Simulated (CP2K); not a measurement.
# A workflow on C7H16 (SMILES CCC(C)C(C)C)

We compute a geometry optimisation (PM3), then the harmonic vibrations of C7H16. 

The calculation is run with CP2K 2026.2.

5 further runs of the same task are left out: 3 that didn't finish, 2 set aside as unsound or not needed.

**The experiment to reproduce.**

From CRC Handbook of Chemistry and Physics, for the gas at 298.15 K: heat of formation -47.5 kcal/mol.

The runs below are set against these values where they give the same quantity.

### 1 Starting point

C7H16: 23 atoms, total charge 0, spin state singlet. SMILES: `CCC(C)C(C)C`. All atoms were displaced at random from a relaxed shape. The run starts from this shape.

Some bond lengths: C1–C2 1.532 Å, C2–C3 1.570 Å, C3–C4 1.536 Å, C3–C5 1.600 Å, C5–C6 1.470 Å, C5–C7 1.563 Å, C1–H8 1.075 Å, C1–H9 1.077 Å, C1–H10 1.077 Å, C2–H11 1.089 Å, C2–H12 1.086 Å, C3–H13 1.130 Å, C4–H14 1.067 Å, C4–H15 1.051 Å, C4–H16 1.156 Å, C5–H17 1.019 Å. Some angles: C1–C2–C3 113.8°, C2–C3–C4 108.4°, C2–C3–C5 112.1°, C4–C3–C5 112.4°, C3–C5–C6 106.9°, C3–C5–C7 111.1°, C6–C5–C7 110.9°, C1–C2–H11 108.8°, C1–C2–H12 105.5°, C3–C2–H11 108.1°.

### 2 A structure relaxation at PM3 (run 1)

run.inp

```
&GLOBAL
   PROJECT run
   RUN_TYPE GEO_OPT
   PRINT_LEVEL LOW
&END GLOBAL

&FORCE_EVAL
   METHOD QS
   &DFT
      &QS
         METHOD PM3
         EPS_DEFAULT 1.0E-10
         &SE
            &COULOMB
               CUTOFF [angstrom] 50
               RC_RANGE [angstrom] 0
            &END COULOMB
            &EXCHANGE
               CUTOFF [angstrom] 50
               RC_RANGE [angstrom] 0
            &END EXCHANGE
         &END SE
      &END QS
      &POISSON
         PERIODIC NONE
         POISSON_SOLVER ANALYTIC
      &END POISSON
      &SCF
         SCF_GUESS ATOMIC
         EPS_SCF 1.0E-07
         MAX_SCF 150
         ADDED_MOS 8
         &DIAGONALIZATION
            ALGORITHM STANDARD
         &END DIAGONALIZATION
         &MIXING
            METHOD DIRECT_P_MIXING
            ALPHA 0.4
         &END MIXING
      &END SCF
      &PRINT
         &MOMENTS
            PERIODIC F
            REFERENCE COM
            MAX_MOMENT 1
         &END MOMENTS
         &MULLIKEN OFF
         &END MULLIKEN
         &HIRSHFELD OFF
         &END HIRSHFELD
      &END PRINT
   &END DFT
   &SUBSYS
      &CELL
         ABC 21.4 21 20.3
         PERIODIC NONE
      &END CELL
      &COORD
         C     -0.989773     1.959369    -0.825567
         C     -0.707253     0.576170    -1.421471
         C     -0.444117    -0.535934    -0.344737
         C     -1.747876    -0.779778     0.429709
         C      0.776098    -0.161641     0.619567
         C      1.030707    -1.338216     1.463904
         C      2.049161     0.219410    -0.203744
         H     -0.171199     2.368127    -0.261777
         H     -1.843496     1.960817    -0.169571
         H     -1.284351     2.670256    -1.578401
         H      0.172200     0.643170    -2.060671
         H     -1.597141     0.317330    -1.988292
         H     -0.117320    -1.460478    -0.906143
         H     -1.884829    -0.035625     1.181710
         H     -2.550111    -0.945194    -0.228250
         H     -1.555283    -1.740100     1.043402
         H      0.548451     0.672067     1.159306
         H      1.353832    -2.293221     0.944244
         H      1.932616    -1.144451     2.153492
         H      0.234267    -1.548054     2.222177
         H      1.859252     1.063631    -0.785167
         H      2.829123     0.357902     0.478992
         H      2.313298    -0.688380    -0.920444
      &END COORD
      &TOPOLOGY
         &CENTER_COORDINATES
         &END CENTER_COORDINATES
      &END TOPOLOGY
   &END SUBSYS
&END FORCE_EVAL

&MOTION
   &GEO_OPT
      OPTIMIZER BFGS
      MAX_ITER 100
      MAX_FORCE 1.0E-04
      RMS_FORCE 6.7E-05
   &END GEO_OPT
   &PRINT
      &TRAJECTORY
         &EACH
            GEO_OPT 1
         &END EACH
      &END TRAJECTORY
      &FORCES ON
         &EACH
            GEO_OPT 1
         &END EACH
      &END FORCES
      &RESTART OFF
      &END RESTART
      &RESTART_HISTORY OFF
      &END RESTART_HISTORY
   &END PRINT
&END MOTION
```

Launch:

```sh
OMP_NUM_THREADS=1 cp2k.psmp -i run.inp -o run.out
```

The log of the run:

```text
CP2K| version string:                                       CP2K version 2026.2
 CP2K| Input file name                                                   run.inp

 GLOBAL| Basis set file name                                           BASIS_SET
 GLOBAL| Potential file name                                           POTENTIAL
 GLOBAL| Coordinate file name                                      __STD_INPUT__
 GLOBAL| Method name                                                        CP2K
 GLOBAL| Project name                                                        run
 GLOBAL| Run type                                                        GEO_OPT
 GLOBAL| FFT library                                                       FFTW3
 GLOBAL| Diagonalization library                                       ScaLAPACK
 GLOBAL| Global print level                                                  LOW
 GLOBAL| Total number of message passing processes                             1
 GLOBAL| Number of threads for this process                                    1
 GLOBAL| CPU model name                          AMD EPYC 7R43 64-Core Processor

 GENERATE|  Preliminary Number of Bonds generated:                             0
 GENERATE|  Achieved consistency in connectivity generation.

                                   2008 - 2015

 SEMIEMPIRICAL|                             Coulomb Integral cutoff/taper values
 SEMIEMPIRICAL| Cutoff [a.u.]                                             94.486
 SEMIEMPIRICAL| Taper  [a.u.]                                             94.486
 SEMIEMPIRICAL| Range  [a.u.]                                              0.000

 SEMIEMPIRICAL|                            Exchange Integral cutoff/taper values
 SEMIEMPIRICAL| Cutoff [a.u.]                                             94.486
 SEMIEMPIRICAL| Taper  [a.u.]                                             94.486
 SEMIEMPIRICAL| Range  [a.u.]                                              0.000

 TOTAL NUMBERS AND MAXIMUM NUMBERS

  Total number of            - Atomic kinds:                                   2
                             - Atoms:                                         23
                             - Shell sets:                                    30
                             - Shells:                                        30
                             - Primitive Cartesian functions:                180
                             - Cartesian basis functions:                     44
                             - Spherical basis functions:                     44

  Maximum angular momentum of the orbital basis functions:                     1

 SCF PARAMETERS         Density guess:                                    ATOMIC
                        --------------------------------------------------------
                        max_scf:                                             150
                        max_scf_history:                                       0
                        max_diis:                                              4
                        --------------------------------------------------------
                        eps_scf:                                        1.00E-07
                        eps_scf_history:                                0.00E+00
                        eps_diis:                                       1.00E-01
                        eps_eigval:                                     1.00E-05
                        --------------------------------------------------------
                        level_shift [a.u.]:                             0.000000
                        added MOs                                         8    0
                        --------------------------------------------------------
                        Mixing method:                           DIRECT_P_MIXING
                        --------------------------------------------------------
                        No outer SCF

 BFGS| Use rational function optimization for step estimation:                NO
 BFGS| Use model Hessian for initial guess:                                  YES
 BFGS| Restart Hessian:                                                       NO
 BFGS| Trust radius:                                                       0.472

 *******************************************************************************
 ***                     STARTING GEOMETRY OPTIMIZATION                      ***
 ***                                   BFGS                                  ***
 *******************************************************************************

 Extrapolation method: initial_guess

 Number of electrons:                                                         44
 Number of occupied orbitals:                                                 22
 Number of molecular orbitals:                                                30

 Number of orbital functions:                                                 44
 Number of independent orbital functions:                                     44

 SCF WAVEFUNCTION OPTIMIZATION

[... 77 lines left out ...]
  *** SCF run converged in    13 steps ***
[... 43 lines left out ...]
 OPT| Convergence limit for RMS gradient                            0.0000670000
[... 71 lines left out ...]
 OPT| RMS step size is converged                                              NO
[... 74 lines left out ...]
 OPT| Convergence limit for maximum step size                       0.0030000000
[... 60 lines left out ...]
 SE_DIPOLE| Moment [Debye]          0.00685203      -0.01027009      -0.00165518
[... 74 lines left out ...]
  Heat of formation [kcal/mol]:                               -42.07462727020690
[... 53 lines left out ...]
  Step     Update method      Time    Convergence         Total energy    Change
[... 53 lines left out ...]
 OPT| Maximum gradient is converged                                           NO
[... 71 lines left out ...]
 OPT| Convergence limit for RMS step size                           0.0015000000
[... 62 lines left out ...]
 OPT| Total energy [hartree]                                      -39.6022480390
[... 67 lines left out ...]
 SE_DIPOLE| Moment [a.u.]           0.00196359      -0.00144003      -0.00305772
[... 70 lines left out ...]
  Total energy [eV]:                                        -1077.63451064394485
[... 37 lines left out ...]
 OPT| RMS gradient is converged                                               NO
[... 73 lines left out ...]
 OPT| Convergence limit for maximum gradient                        0.0001000000
[... 72 lines left out ...]
 OPT| Maximum step size is converged                                          NO
[... 61 lines left out ...]
 SE_DIPOLE| Derivative [a.u.]       0.00000000       0.00000000       0.00000000
[... 75 lines left out ...]
 SE_DIPOLE| Dipole type                                             non-periodic
[... 67 lines left out ...]
  *** SCF run converged in    13 steps ***
[... 43 lines left out ...]
 OPT| Convergence limit for RMS gradient                            0.0000670000
[... 73 lines left out ...]
 OPT| RMS step size is converged                                              NO
[... 62 lines left out ...]
 OPT| Maximum step size is converged                                          NO
[... 62 lines left out ...]
 SE_DIPOLE| Derivative [a.u.]       0.00000000       0.00000000       0.00000000
[... 77 lines left out ...]
 SE_DIPOLE| Dipole type                                             non-periodic
[... 64 lines left out ...]
  *** SCF run converged in    10 steps ***
[... 43 lines left out ...]
 OPT| Convergence limit for RMS gradient                            0.0000670000
[... 68 lines left out ...]
 OPT| RMS step size is converged                                              NO
[... 70 lines left out ...]
 OPT| Convergence limit for maximum step size                       0.0030000000
[... 56 lines left out ...]
 SE_DIPOLE| Moment [Debye]          0.02497548      -0.02366903      -0.02794425
[... 71 lines left out ...]
  Heat of formation [kcal/mol]:                               -43.44251879039196
[... 53 lines left out ...]
  Step     Update method      Time    Convergence         Total energy    Change
[... 52 lines left out ...]
 OPT| Maximum gradient is converged                                           NO
[... 70 lines left out ...]
 OPT| Convergence limit for RMS step size                           0.0015000000
[... 61 lines left out ...]
 OPT| Total energy [hartree]                                      -39.6043701150
[... 65 lines left out ...]
 SE_DIPOLE| Moment [a.u.]           0.01076455      -0.01021354      -0.01112560
[... 68 lines left out ...]
  Total energy [eV]:                                        -1077.68984773544457
[... 37 lines left out ...]
 OPT| RMS gradient is converged                                               NO
[... 70 lines left out ...]
 OPT| Convergence limit for maximum gradient                        0.0001000000
[... 68 lines left out ...]
 OPT| Maximum step size is converged                                          NO
[... 57 lines left out ...]
 SE_DIPOLE| Derivative [a.u.]       0.00000000       0.00000000       0.00000000
[... 71 lines left out ...]
 SE_DIPOLE| Dipole type                                             non-periodic
[... 62 lines left out ...]
  *** SCF run converged in     8 steps ***
[... 6 lines left out ...]
  Total energy [eV]:                                        -1077.69012780431149

  Atomic reference energy [eV]:                              1075.80569538552709
  Heat of formation [kcal/mol]:                               -43.45604737237218

 SE_DIPOLE| Dipole type                                             non-periodic
 SE_DIPOLE| Moment [a.u.]           0.00992694      -0.01086609      -0.01084370
 SE_DIPOLE| Moment [Debye]          0.02523175      -0.02761884      -0.02756194
 SE_DIPOLE| Derivative [a.u.]       0.00000000       0.00000000       0.00000000

 ENERGY| Total FORCE_EVAL ( QS ) energy [hartree]            -39.604385189864644

 OPT| **************************************************************************
 OPT| Step number                                                             50
 OPT| Optimization method                                                   BFGS
 OPT| Total energy [hartree]                                      -39.6043851899
 OPT| Effective energy change [hartree]                            -0.0000003845
 OPT| Predicted energy change [hartree]                            -0.0000002925
 OPT| Scaling factor                                                0.0000000000
 OPT| Step size                                                     0.0015549828
 OPT| Trust radius                                                  0.4724315332
 OPT| Decrease in energy                                                     YES
 OPT| Used time [s]                                                        0.063
 OPT|
 OPT| Maximum step size                                             0.0015549828
 OPT| Convergence limit for maximum step size                       0.0030000000
 OPT| Maximum step size is converged                                         YES
 OPT|
 OPT| RMS step size                                                 0.0006859241
 OPT| Convergence limit for RMS step size                           0.0015000000
 OPT| RMS step size is converged                                             YES
 OPT|
 OPT| Maximum gradient                                              0.0000534599
 OPT| Convergence limit for maximum gradient                        0.0001000000
 OPT| Maximum gradient is converged                                          YES
 OPT|
 OPT| RMS gradient                                                  0.0000204802
 OPT| Convergence limit for RMS gradient                            0.0000670000
 OPT| RMS gradient is converged                                              YES
 OPT| **************************************************************************
 OPT| Estimated peak process memory after this step [MiB]                    189

 *******************************************************************************
 ***                    GEOMETRY OPTIMIZATION COMPLETED                      ***
 *******************************************************************************

 write_final_structure: Optimization converged, writing XYZ file gladly:
  run-FINAL-1_50.xyz

 write_final_structure: Optimization converged, writing CIF file gladly:
  run-FINAL-1_50.cif

 write_final_structure: Done!

                    Reevaluating energy at the minimum

 Extrapolation method: ASPC

 Number of electrons:                                                         44
 Number of occupied orbitals:                                                 22
 Number of molecular orbitals:                                                30

 Number of orbital functions:                                                 44
 Number of independent orbital functions:                                     44

 SCF WAVEFUNCTION OPTIMIZATION

  Step     Update method      Time    Convergence         Total energy    Change
  ------------------------------------------------------------------------------
     1 P_Mix/Diag. 0.40E+00    0.0     0.00045827       -39.6043842377 -3.96E+01
     2 P_Mix/Diag. 0.40E+00    0.0     0.00035953       -39.6043845017 -2.64E-07
     3 DIIS/Diag.  0.51E-04    0.0     0.00050121       -39.6043847072 -2.06E-07
     4 DIIS/Diag.  0.10E-04    0.0     0.00002213       -39.6043851884 -4.81E-07
     5 DIIS/Diag.  0.18E-04    0.0     0.00004709       -39.6043851852  3.17E-09
     6 DIIS/Diag.  0.14E-05    0.0     0.00000455       -39.6043851898 -4.62E-09
     7 DIIS/Diag.  0.18E-06    0.0     0.00000032       -39.6043851899 -2.78E-11
     8 DIIS/Diag.  0.46E-07    0.0     0.00000003       -39.6043851899 -5.12E-13

  *** SCF run converged in     8 steps ***

  Core-core repulsion energy [eV]:                           4659.79801268210485
  Core Hamiltonian energy [eV]:                             -1569.53537038465697
  Two-electron integral energy [eV]:                        -8335.90554020353375
  Electronic energy [eV]:                                   -5737.48814048642362

  Total energy [eV]:                                        -1077.69012780431922

  Atomic reference energy [eV]:                              1075.80569538552709
  Heat of formation [kcal/mol]:                               -43.45604737255054

 SE_DIPOLE| Dipole type                                             non-periodic
 SE_DIPOLE| Moment [a.u.]           0.00992687      -0.01086603      -0.01084370
 SE_DIPOLE| Moment [Debye]          0.02523158      -0.02761869      -0.02756194
 SE_DIPOLE| Derivative [a.u.]       0.00000000       0.00000000       0.00000000

 ENERGY| Total FORCE_EVAL ( QS ) energy [hartree]            -39.604385189864615

 MEMORY| Estimated peak process memory [MiB]                                 189

 -------------------------------------------------------------------------------
 -                                                                             -
 -                                T I M I N G                                  -
 -                                                                             -
 -------------------------------------------------------------------------------
 SUBROUTINE                       CALLS  ASD         SELF TIME        TOTAL TIME
                                MAXIMUM       AVERAGE  MAXIMUM  AVERAGE  MAXIMUM
 CP2K                                 1  1.0    0.007    0.007    2.940    2.940
 cp_geo_opt                           1  2.0    0.000    0.000    2.922    2.922
 geoopt_bfgs                          1  3.0    0.019    0.019    2.922    2.922
 cp_eval_at                          52  4.0    0.011    0.011    2.797    2.797
 qs_forces                           51  5.0    0.004    0.004    2.739    2.739
 qs_energies                         52  6.0    0.003    0.003    2.413    2.413
 scf_env_do_scf                      52  7.0    0.002    0.002    2.148    2.148
 scf_env_do_scf_inner_loop          566  8.0    0.039    0.039    2.145    2.145
 qs_scf_new_mos                     566  9.0    0.008    0.008    1.414    1.414
 calculate_dm_sparse                617 10.0    0.004    0.004    0.791    0.791
 cp_dbcsr_plus_fm_fm_t              617 11.0    0.009    0.009    0.784    0.784
 rebuild_ks_matrix                  617  9.7    0.001    0.001    0.744    0.744
 build_se_fock_matrix               617 10.7    0.010    0.010    0.743    0.743
 dbcsr_multiply_generic             617 12.0    0.029    0.029    0.598    0.598
 qs_ks_update_qs_env                566  9.0    0.003    0.003    0.590    0.590
 -------------------------------------------------------------------------------

 -------------------------------------------------------------------------------
```

Run time: 4.5 s. Hardware: 1 thread of AMD EPYC 7R43 (Zen 3), shared host; peak memory 0.18 GiB.

Step by step:

```
step  energy from the first frame kept (eV)  largest force (eV/Å)
   1                                 0.0000                1.6877
   4                                -0.1990                0.0761
   7                                -0.2010                0.0616
  10                                -0.2042                0.0645
  13                                -0.2115                0.0711
  16                                -0.2218                0.0803
  19                                -0.2351                0.2398
  22                                -0.2404                0.2300
  25                                -0.2481                0.0418
  28                                -0.2529                0.0289
  31                                -0.2551                0.0452
  34                                -0.2578                0.0344
  37                                -0.2591                0.0350
  40                                -0.2593                0.0149
  43                                -0.2594                0.0129
  46                                -0.2597                0.0223
  49                                -0.2598                0.0059
  51                                -0.2599                0.0035
```

After the run. Some bond lengths: C1–C2 1.513 Å, C2–C3 1.533 Å, C3–C4 1.522 Å, C3–C5 1.541 Å, C5–C6 1.521 Å, C5–C7 1.522 Å, C1–H8 1.099 Å, C1–H9 1.103 Å, C1–H10 1.097 Å, C2–H11 1.113 Å, C2–H12 1.107 Å, C3–H13 1.119 Å, C4–H14 1.103 Å, C4–H15 1.097 Å, C4–H16 1.102 Å, C5–H17 1.118 Å. Some angles: C1–C2–C3 113.9°, C2–C3–C4 110.1°, C2–C3–C5 111.9°, C4–C3–C5 111.5°, C3–C5–C6 111.2°, C3–C5–C7 111.0°, C6–C5–C7 109.4°, C1–C2–H11 109.3°, C1–C2–H12 109.6°, C3–C2–H11 108.7°.

(Part 1 of 2 ends here.)
